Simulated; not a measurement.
**CH₄BClO: one molecule under many settings**

Aim: run CH₄BClO under a spread of inputs, and see what each costs and gives.

The runs use an electronic-structure code, Gaussian basis; the settings change from run to run.

## 1. The geometry

An earlier PBE0-D4 in a triple-zeta def2 set relaxation fixed the geometry.

8 atoms, charge 0, spin multiplicity 1.

Atoms are counted from 1 here; the program's logs count them from 0.

Bond lengths: B1–C2 1.553 Å, B1–Cl4 2.012 Å, B1–H5 1.194 Å, B1–H6 1.193 Å, C2–O3 1.316 Å, C2–H7 1.090 Å, O3–H8 0.965 Å. Angles: C2–B1–Cl4 70.9°, C2–B1–H5 117.1°, C2–B1–H6 117.0°, Cl4–B1–H5 108.0°, Cl4–B1–H6 109.2°, H5–B1–H6 121.4°, B1–C2–O3 122.4°, B1–C2–H7 121.9°, O3–C2–H7 115.5°, C2–O3–H8 111.7°.

Geometry (Å):

```xyz
8
CH4BClO
B    -0.17773    1.07718   -0.13566
C     0.37492   -0.36818   -0.00992
O     0.29145   -1.05951    1.10690
Cl   -1.45865   -0.19518   -1.02285
H     0.29913    1.77062   -0.98312
H    -0.69588    1.54557    0.83191
H     0.94195   -0.84037   -0.81227
H     0.51702   -1.98723    0.96911
```

## 2. B2PLYP/ANO-RCC-VTZP

Set apart from the defaults: multiplicity 3, the search for lower states set to full.

Contents of in.yaml:

```yaml
crystal:
  periodic: [false, false, false]
  atoms:
    - {symbol: B, position_ang: [-0.177734, 1.077182, -0.135659]}
    - {symbol: C, position_ang: [0.374920, -0.368182, -0.009916]}
    - {symbol: O, position_ang: [0.291445, -1.059510, 1.106903]}
    - {symbol: Cl, position_ang: [-1.458646, -0.195182, -1.022852]}
    - {symbol: H, position_ang: [0.299129, 1.770616, -0.983120]}
    - {symbol: H, position_ang: [-0.695879, 1.545569, 0.831908]}
    - {symbol: H, position_ang: [0.941948, -0.840368, -0.812272]}
    - {symbol: H, position_ang: [0.517016, -1.987226, 0.969108]}
basis:
  gaussian: {orbitals: ANO-RCC-VTZP}
magnetization: {spin_polarized: true, initial_magnetization: 2}
hamiltonian: {xc: {name: B2PLYP}}
scf: {lower_state_search: full}
```

Launch:

```
$ dft run in.yaml --threads 2 --pin off --events-out ev --progress --plain --max-ram 4352MiB
```

Log:

```text
Functional definition: B2PLYP
  name "B2PLYP"
  cite "Grimme, J. Chem. Phys. 124, 034108 (2006) doi:10.1063/1.2148954"
  cite "Becke, Phys. Rev. A 38, 3098 (1988) doi:10.1103/PhysRevA.38.3098"
  cite "Lee, Yang & Parr, Phys. Rev. B 37, 785 (1988) doi:10.1103/PhysRevB.37.785"
  parameter a = 0.53
  parameter c = 0.27
  exchange = (1 - a)*b88_x + a*exact_x
  correlation = (1 - c)*lyp_c + c*(mp2_os + mp2_ss)
1064 factors; integrals over basis functions are off by at most 1.2e-3 eV
mean field evaluation 1: about -16366.9686 eV, gradient 3.4e1 eV
mean field evaluation 2: about -16367.0555 eV, gradient 3.4e1 eV
mean field evaluation 4: about -16372.3342 eV, gradient 4.8e0 eV
mean field evaluation 8: about -16372.6415 eV, gradient 7.5e-1 eV
mean field evaluation 16: about -16372.8843 eV, gradient 1.7e0 eV
mean field evaluation 32: about -16372.7248 eV, gradient 1.7e0 eV
mean field evaluation 64: about -16372.9069 eV, gradient 5.8e-2 eV
mean field evaluation 96: about -16372.4589 eV, gradient 5.3e-1 eV
mean field evaluation 128: about -16372.8678 eV, gradient 7.2e-1 eV
mean field evaluation 160: about -16372.9073 eV, gradient 5.2e-6 eV
mean field -16372.90728814 eV, -601.6932448839 hartree, gradient 2.8e-6 eV, S^2 2.014913; 10 other end points of the search recorded, 0 dependent functions left out
8 core orbitals not correlated: weight in the atoms' cores, before any rotation towards them, 1.000 or more for the frozen orbitals, at most 0.000 for the correlated occupied ones
reference -16372.90746921 eV, -601.6932515382 hartree; 13, 11 occupied and 159, 161 virtual orbitals, 1064 factors
second order -23.06407664 eV of doubles, -0.00000000 eV of singles
Total energy: -16379.13476990 eV, -601.9221006177 hartree
Relativity: scalar
```

Run time: 42 s. Hardware: 2 threads of Arm Neoverse V2, shared host; peak memory 0.54 GiB.

⟨S²⟩ 2.015.

## 3. revPBE0/aug-cc-pVDZ

This run has charge -1, multiplicity 2, restricted open-shell orbitals.

in.yaml, as its differences from that of step 2:

```diff
@@ -12,5 +12,6 @@
 basis:
-  gaussian: {orbitals: ANO-RCC-VTZP}
-magnetization: {spin_polarized: true, initial_magnetization: 2}
-hamiltonian: {xc: {name: B2PLYP}}
-scf: {lower_state_search: full}
+  gaussian: {orbitals: aug-cc-pVDZ}
+total_charge: -1
+magnetization: {spin_polarized: false, initial_magnetization: 1}
+hamiltonian: {xc: {name: revPBE0}}
+output: {forces: true}
```

The command is unchanged.

Log, shortened:

```text
Functional definition: revPBE0
  name "revPBE0"
  cite "Zhang & Yang, Phys. Rev. Lett. 80, 890 (1998) doi:10.1103/PhysRevLett.80.890"
  cite "Adamo & Barone, J. Chem. Phys. 110, 6158 (1999) doi:10.1063/1.478522"
  cite "Perdew, Burke & Ernzerhof, Phys. Rev. Lett. 77, 3865 (1996) doi:10.1103/PhysRevLett.77.3865"
[...]
1287 factors; integrals over basis functions are off by at most 6.4e-4 eV
[...]
mean field -16344.54113892 eV, -600.6508081274 hartree, gradient 1.4e-5 eV, S^2 0.750000; 11 other end points of the search recorded, 0 dependent functions left out
[...]
reference -16344.54119354 eV, -600.6508101345 hartree; 21, 20 occupied and 111, 112 virtual orbitals, 1287 factors
Total energy: -16344.54119354 eV, -600.6508101345 hartree
Atom 0 at    -0.177734     1.077182    -0.135659 Å, force     0.109899    -0.372022     0.004336 eV/Å
Atom 1 at     0.374920    -0.368182    -0.009916 Å, force     1.330603     0.293207     0.511308 eV/Å
Atom 2 at     0.291445    -1.059510     1.106903 Å, force    -0.335049     0.537256     0.494918 eV/Å
Atom 3 at    -1.458646    -0.195182    -1.022852 Å, force    -1.449296     0.070844    -0.731065 eV/Å
Atom 4 at     0.299129     1.770616    -0.983120 Å, force     0.111632     0.248912    -0.205474 eV/Å
Atom 5 at    -0.695879     1.545569     0.831908 Å, force    -0.175361     0.223107     0.231291 eV/Å
Atom 6 at     0.941948    -0.840368    -0.812272 Å, force     0.148647    -0.181909    -0.148900 eV/Å
Atom 7 at     0.517016    -1.987226     0.969108 Å, force     0.258926    -0.819396    -0.156414 eV/Å
Dipole moment:    -1.020535     1.159531    -0.391495 e Å
```

Wall time 15 s (2 threads of Arm Neoverse V2, shared host); peak memory 0.43 GiB.

Largest force 1.625 eV/Å.

## 4. PBE0/def2-mTZVP

Set apart from the defaults: atoms shaken by 0.08 Å, the search for lower states set to off.

Contents of in.yaml:

```yaml
crystal:
  periodic: [false, false, false]
  atoms:
    - {symbol: B, position_ang: [-0.255210, 1.058914, -0.200635]}
    - {symbol: C, position_ang: [0.435427, -0.418196, -0.018074]}
    - {symbol: O, position_ang: [0.222024, -1.061540, 1.130239]}
    - {symbol: Cl, position_ang: [-1.443105, -0.203766, -1.153821]}
    - {symbol: H, position_ang: [0.267693, 1.783557, -0.950507]}
    - {symbol: H, position_ang: [-0.593879, 1.623337, 0.794876]}
    - {symbol: H, position_ang: [0.960536, -0.747151, -0.956270]}
    - {symbol: H, position_ang: [0.429830, -2.049466, 1.009597]}
basis:
  gaussian: {orbitals: def2-mTZVP}
hamiltonian: {xc: {name: PBE0}}
scf: {lower_state_search: off}
```

Launched as before.

Log, shortened:

```text
Functional definition: PBE0
  name "PBE0"
  cite "Adamo & Barone, J. Chem. Phys. 110, 6158 (1999) doi:10.1063/1.478522"
  cite "Perdew, Burke & Ernzerhof, Phys. Rev. Lett. 77, 3865 (1996) doi:10.1103/PhysRevLett.77.3865"
  parent pbe
[...]
915 factors; their error is unknown
[...]
mean field -16339.94303046 eV, -600.4818307583 hartree, gradient 5.3e-6 eV, S^2 0.000000; 0 other end points of the search recorded, 0 dependent functions left out
reference -16339.94305939 eV, -600.4818318215 hartree; 20, 20 occupied and 76, 76 virtual orbitals, 915 factors
Total energy: -16339.94305939 eV, -600.4818318215 hartree
Checks for a lower state left out: stability, starts, cluster_reference, orbital_swaps, neighbouring_geometries, increment
```

Wall time 0.75 s (2 threads of Arm Neoverse V2, shared host).

## 5. B97/def2-mTZVPP

Contents of in.yaml:

```yaml
crystal:
  periodic: [false, false, false]
  atoms:
    - {symbol: B, position_ang: [-0.177734, 1.077182, -0.135659]}
    - {symbol: C, position_ang: [0.374920, -0.368182, -0.009916]}
    - {symbol: O, position_ang: [0.291445, -1.059510, 1.106903]}
    - {symbol: Cl, position_ang: [-1.458646, -0.195182, -1.022852]}
    - {symbol: H, position_ang: [0.299129, 1.770616, -0.983120]}
    - {symbol: H, position_ang: [-0.695879, 1.545569, 0.831908]}
    - {symbol: H, position_ang: [0.941948, -0.840368, -0.812272]}
    - {symbol: H, position_ang: [0.517016, -1.987226, 0.969108]}
basis:
  gaussian: {orbitals: def2-mTZVPP}
hamiltonian: {xc: {name: B97}}
```

Same command.

Log, shortened:

```text
Functional definition: B97
  name "B97"
  cite "Becke, J. Chem. Phys. 107, 8554 (1997) doi:10.1063/1.475007"
[...]
      + integral(e_c_pw_opposite_spin*poly(b97_u_opposite, cos0, cos1, cos2))
1003 factors; their error is unknown
[...]
mean field -16346.45468036 eV, -600.7211294781 hartree, gradient 2.3e-5 eV, S^2 0.000000; 0 other end points of the search recorded, 0 dependent functions left out
reference -16346.45470393 eV, -600.7211303446 hartree; 20, 20 occupied and 89, 89 virtual orbitals, 1003 factors
Total energy: -16346.45470393 eV, -600.7211303446 hartree
```

Wall time 2.8 s (2 threads of Arm Neoverse V2, shared host).

## 6. r2SCAN50/def2-mTZVPP

Options: charge -1, multiplicity 2, coordinates scaled by 1.12, a point charge of 2.00 e beside it, the search for lower states set to off.

Contents of in.yaml:

```yaml
crystal:
  periodic: [false, false, false]
  atoms:
    - {symbol: B, position_ang: [-0.199062, 1.206444, -0.151938]}
    - {symbol: C, position_ang: [0.419911, -0.412363, -0.011106]}
    - {symbol: O, position_ang: [0.326418, -1.186652, 1.239731]}
    - {symbol: Cl, position_ang: [-1.633684, -0.218604, -1.145594]}
    - {symbol: H, position_ang: [0.335024, 1.983090, -1.101094]}
    - {symbol: H, position_ang: [-0.779384, 1.731037, 0.931737]}
    - {symbol: H, position_ang: [1.054982, -0.941212, -0.909745]}
    - {symbol: H, position_ang: [0.579058, -2.225694, 1.085401]}
basis:
  gaussian: {orbitals: def2-mTZVPP, point_charges: [{charge: 2.00, position_ang: [4.390, 0.532, 0.870]}]}
total_charge: -1
magnetization: {spin_polarized: true, initial_magnetization: 1}
hamiltonian: {xc: {name: r2SCAN50}}
scf: {lower_state_search: off}
```

Launched as before.

Log, shortened:

```text
Functional definition: r2SCAN50
  name "r2SCAN50"
  cite "Bursch, Neugebauer, Ehlert & Grimme, J. Chem. Phys. 156, 134105 (2022) doi:10.1063/5.0086040"
  cite "Furness, Kaplan, Ning, Perdew & Sun, J. Phys. Chem. Lett. 11, 8208 (2020) doi:10.1021/acs.jpclett.0c02405"
  cite "Furness, Kaplan, Ning, Perdew & Sun, J. Phys. Chem. Lett. 11, 9248 (2020) doi:10.1021/acs.jpclett.0c03077"
  parent r2scan
[...]
1132 factors; their error is unknown
[...]
mean field -16350.09393212 eV, -600.8548695136 hartree, gradient 2.0e-6 eV, S^2 0.764656; 0 other end points of the search recorded, 0 dependent functions left out
reference -16350.09394022 eV, -600.8548698113 hartree; 21, 20 occupied and 88, 89 virtual orbitals, 1132 factors
Total energy: -16350.09394022 eV, -600.8548698113 hartree
Checks for a lower state left out: stability, starts, cluster_reference, orbital_swaps, neighbouring_geometries, increment
```

Run time: 3.5 s. Hardware: 2 threads of Arm Neoverse V2, shared host.

⟨S²⟩ 0.765.

## 7. r2SCANh/aug-cc-pVDZ

Contents of in.yaml:

```yaml
crystal:
  periodic: [false, false, false]
  atoms:
    - {symbol: B, position_ang: [-0.177734, 1.077182, -0.135659]}
    - {symbol: C, position_ang: [0.374920, -0.368182, -0.009916]}
    - {symbol: O, position_ang: [0.291445, -1.059510, 1.106903]}
    - {symbol: Cl, position_ang: [-1.458646, -0.195182, -1.022852]}
    - {symbol: H, position_ang: [0.299129, 1.770616, -0.983120]}
    - {symbol: H, position_ang: [-0.695879, 1.545569, 0.831908]}
    - {symbol: H, position_ang: [0.941948, -0.840368, -0.812272]}
    - {symbol: H, position_ang: [0.517016, -1.987226, 0.969108]}
basis:
  gaussian: {orbitals: aug-cc-pVDZ}
hamiltonian: {xc: {name: r2SCANh}}
```

Same command.

Log, shortened:

```text
Functional definition: r2SCANh
  name "r2SCANh"
  cite "Bursch, Neugebauer, Ehlert & Grimme, J. Chem. Phys. 156, 134105 (2022) doi:10.1063/5.0086040"
  cite "Furness, Kaplan, Ning, Perdew & Sun, J. Phys. Chem. Lett. 11, 8208 (2020) doi:10.1021/acs.jpclett.0c02405"
  cite "Furness, Kaplan, Ning, Perdew & Sun, J. Phys. Chem. Lett. 11, 9248 (2020) doi:10.1021/acs.jpclett.0c03077"
  parent r2scan
[...]
1185 factors; their error is unknown
[...]
mean field -16345.11519920 eV, -600.6719044534 hartree, gradient 3.8e-5 eV, S^2 0.000000; 0 other end points of the search recorded, 0 dependent functions left out
reference -16345.11522372 eV, -600.6719053546 hartree; 20, 20 occupied and 112, 112 virtual orbitals, 1185 factors
Total energy: -16345.11522372 eV, -600.6719053546 hartree
```

Run time: 3.7 s. Hardware: 2 threads of Arm Neoverse V2, shared host.

## 8. LC-wPBE/STO-3G

Options: multiplicity 3, density fitting with cc-pVTZ-jkfit.

in.yaml, as its differences from that of step 7:

```diff
@@ -12,3 +12,5 @@
 basis:
-  gaussian: {orbitals: aug-cc-pVDZ}
-hamiltonian: {xc: {name: r2SCANh}}
+  gaussian: {orbitals: STO-3G, fitting: {mean_field: cc-pVTZ-jkfit}}
+magnetization: {spin_polarized: true, initial_magnetization: 2}
+hamiltonian: {xc: {name: LC-wPBE}}
+output: {forces: true}
```

The command is unchanged.

Log, shortened:

```text
Functional definition: LC-wPBE
  name "LC-wPBE"
  cite "Vydrov & Scuseria, J. Chem. Phys. 125, 234109 (2006) doi:10.1063/1.2409292"
  cite "Heyd & Scuseria, J. Chem. Phys. 120, 7274 (2004) doi:10.1063/1.1668634"
  cite "Ernzerhof & Perdew, J. Chem. Phys. 109, 3313 (1998) doi:10.1063/1.476928"
  cite "Perdew, Burke & Ernzerhof, Phys. Rev. Lett. 77, 3865 (1996) doi:10.1103/PhysRevLett.77.3865"
  parent pbe
[...]
478 factors; integrals over basis functions are off by at most 8.1e-4 eV
478 factors; integrals over basis functions are off by at most 3.5e-7 eV
[...]
mean field -16150.04786314 eV, -593.5033120749 hartree, gradient 3.3e-5 eV, S^2 2.003428; 4 other end points of the search recorded, 0 dependent functions left out
[...]
reference -16150.04786315 eV, -593.5033120751 hartree; 21, 19 occupied and 7, 9 virtual orbitals, 478 factors
Total energy: -16150.04786315 eV, -593.5033120751 hartree
Atom 0 at    -0.177734     1.077182    -0.135659 Å, force    -0.838474     1.335678    -0.080401 eV/Å
Atom 1 at     0.374920    -0.368182    -0.009916 Å, force     5.937645     0.259445    -2.331940 eV/Å
Atom 2 at     0.291445    -1.059510     1.106903 Å, force    -2.402460     0.648893     5.222300 eV/Å
Atom 3 at    -1.458646    -0.195182    -1.022852 Å, force    -4.807238     1.061088    -2.162154 eV/Å
Atom 4 at     0.299129     1.770616    -0.983120 Å, force    -0.188972    -0.498737     0.593739 eV/Å
Atom 5 at    -0.695879     1.545569     0.831908 Å, force     0.395844    -0.264690    -0.600982 eV/Å
Atom 6 at     0.941948    -0.840368    -0.812272 Å, force     0.348253     0.154960    -0.066436 eV/Å
Atom 7 at     0.517016    -1.987226     0.969108 Å, force     1.555402    -2.696636    -0.574125 eV/Å
Dipole moment:     0.232857    -0.578902     0.075013 e Å
```

Wall time 1.4 s (2 threads of Arm Neoverse V2, shared host).

Largest force 6.384 eV/Å, dipole 3.02 D, ⟨S²⟩ 2.003.

## 9. wB97X-V/def2-SVP

Options: atoms shaken by 0.03 Å.

Contents of in.yaml:

```yaml
crystal:
  periodic: [false, false, false]
  atoms:
    - {symbol: B, position_ang: [-0.157057, 1.018883, -0.092889]}
    - {symbol: C, position_ang: [0.381088, -0.353268, -0.009866]}
    - {symbol: O, position_ang: [0.267641, -1.108998, 1.130744]}
    - {symbol: Cl, position_ang: [-1.444755, -0.222859, -1.016400]}
    - {symbol: H, position_ang: [0.317352, 1.776107, -0.937855]}
    - {symbol: H, position_ang: [-0.722041, 1.541049, 0.845244]}
    - {symbol: H, position_ang: [0.912878, -0.874430, -0.823929]}
    - {symbol: H, position_ang: [0.540162, -1.994974, 0.918328]}
basis:
  gaussian: {orbitals: def2-SVP}
hamiltonian: {xc: {name: wB97X-V}}
```

The command is unchanged.

Log, shortened:

```text
Functional definition: wB97X-V
  name "wB97X-V"
  cite "Mardirossian & Head-Gordon, Phys. Chem. Chem. Phys. 16, 9904 (2014) doi:10.1039/C3CP54374A"
  cite "Becke, J. Chem. Phys. 107, 8554 (1997) doi:10.1063/1.475007"
  cite "Vydrov & Van Voorhis, J. Chem. Phys. 133, 244103 (2010) doi:10.1063/1.3521275"
[...]
      + integral(e_c_pw_opposite_spin*poly(b97_u_opposite, cos0, cos1)) + vv10(b, c)
893 factors; their error is unknown
209 factors; integrals over basis functions are off by at most 9.3e-6 eV
[...]
mean field -16337.43245248 eV, -600.3895687191 hartree, gradient 4.1e-5 eV, S^2 0.000000; 0 other end points of the search recorded, 0 dependent functions left out
reference -16337.43245107 eV, -600.3895686672 hartree; 20, 20 occupied and 60, 60 virtual orbitals, 893 factors
Total energy: -16337.43245107 eV, -600.3895686672 hartree
```

Wall time 3.3 s (2 threads of Arm Neoverse V2, shared host).

## 10. B3LYP/6-31G

This run has unrestricted orbitals.

Contents of in.yaml:

```yaml
crystal:
  periodic: [false, false, false]
  atoms:
    - {symbol: B, position_ang: [-0.177734, 1.077182, -0.135659]}
    - {symbol: C, position_ang: [0.374920, -0.368182, -0.009916]}
    - {symbol: O, position_ang: [0.291445, -1.059510, 1.106903]}
    - {symbol: Cl, position_ang: [-1.458646, -0.195182, -1.022852]}
    - {symbol: H, position_ang: [0.299129, 1.770616, -0.983120]}
    - {symbol: H, position_ang: [-0.695879, 1.545569, 0.831908]}
    - {symbol: H, position_ang: [0.941948, -0.840368, -0.812272]}
    - {symbol: H, position_ang: [0.517016, -1.987226, 0.969108]}
basis:
  gaussian: {orbitals: 6-31G}
magnetization: {spin_polarized: true, initial_magnetization: 0}
hamiltonian: {xc: {name: B3LYP}}
```

The command is unchanged.

Log, shortened:

```text
Functional definition: B3LYP
  name "B3LYP"
  cite "Stephens, Devlin, Chabalowski & Frisch, J. Phys. Chem. 98, 11623 (1994) doi:10.1021/j100096a001"
  cite "Becke, Phys. Rev. A 38, 3098 (1988) doi:10.1103/PhysRevA.38.3098"
  cite "Lee, Yang & Parr, Phys. Rev. B 37, 785 (1988) doi:10.1103/PhysRevB.37.785"
  cite "Vosko, Wilk & Nusair, Can. J. Phys. 58, 1200 (1980) doi:10.1139/p80-159"
[...]
596 factors; integrals over basis functions are off by at most 2.6e-4 eV
[...]
mean field -16345.62401869 eV, -600.6906032249 hartree, gradient 7.2e-5 eV, S^2 0.000000; 0 other end points of the search recorded, 0 dependent functions left out
reference -16345.62421855 eV, -600.6906105697 hartree; 20, 20 occupied and 28, 28 virtual orbitals, 596 factors
Total energy: -16345.62421855 eV, -600.6906105697 hartree
```

It took 1.2 s on 2 threads of Arm Neoverse V2, shared host.

⟨S²⟩ 0.000.

## 11. All runs side by side

| level | charge | multiplicity | geometry | functions | energy (eV) | time |
| --- | --- | --- | --- | --- | --- | --- |
| B2PLYP/ANO-RCC-VTZP | 0 | 3 | relaxed | 180 | -16379.135 | 42 s |
| revPBE0/aug-cc-pVDZ | -1 | 2 | relaxed | 132 | -16344.541 | 15 s |
| PBE0/def2-mTZVP | 0 | 1 | shaken | 96 | -16339.943 | 0.75 s |
| B97/def2-mTZVPP | 0 | 1 | relaxed | 109 | -16346.455 | 2.8 s |
| r2SCAN50/def2-mTZVPP | -1 | 2 | scaled, point charge | 109 | -16350.094 | 3.5 s |
| r2SCANh/aug-cc-pVDZ | 0 | 1 | relaxed | 132 | -16345.115 | 3.7 s |
| LC-wPBE/STO-3G | 0 | 3 | relaxed | 28 | -16150.048 | 1.4 s |
| wB97X-V/def2-SVP | 0 | 1 | shaken | 80 | -16337.432 | 3.3 s |
| B3LYP/6-31G | 0 | 1 | relaxed | 48 | -16345.624 | 1.2 s |

## 12. Results

| quantity | value |
| --- | --- |
| runs | 9 |
| quickest | PBE0/def2-mTZVP, 0.75 s |
| slowest | B2PLYP/ANO-RCC-VTZP, 42 s |
| spread of total energies, same state and geometry | 1.3 eV |

In words: B2PLYP/ANO-RCC-VTZP took 56 times as long as PBE0/def2-mTZVP. The jobs differ in tasks and options as well as level. 
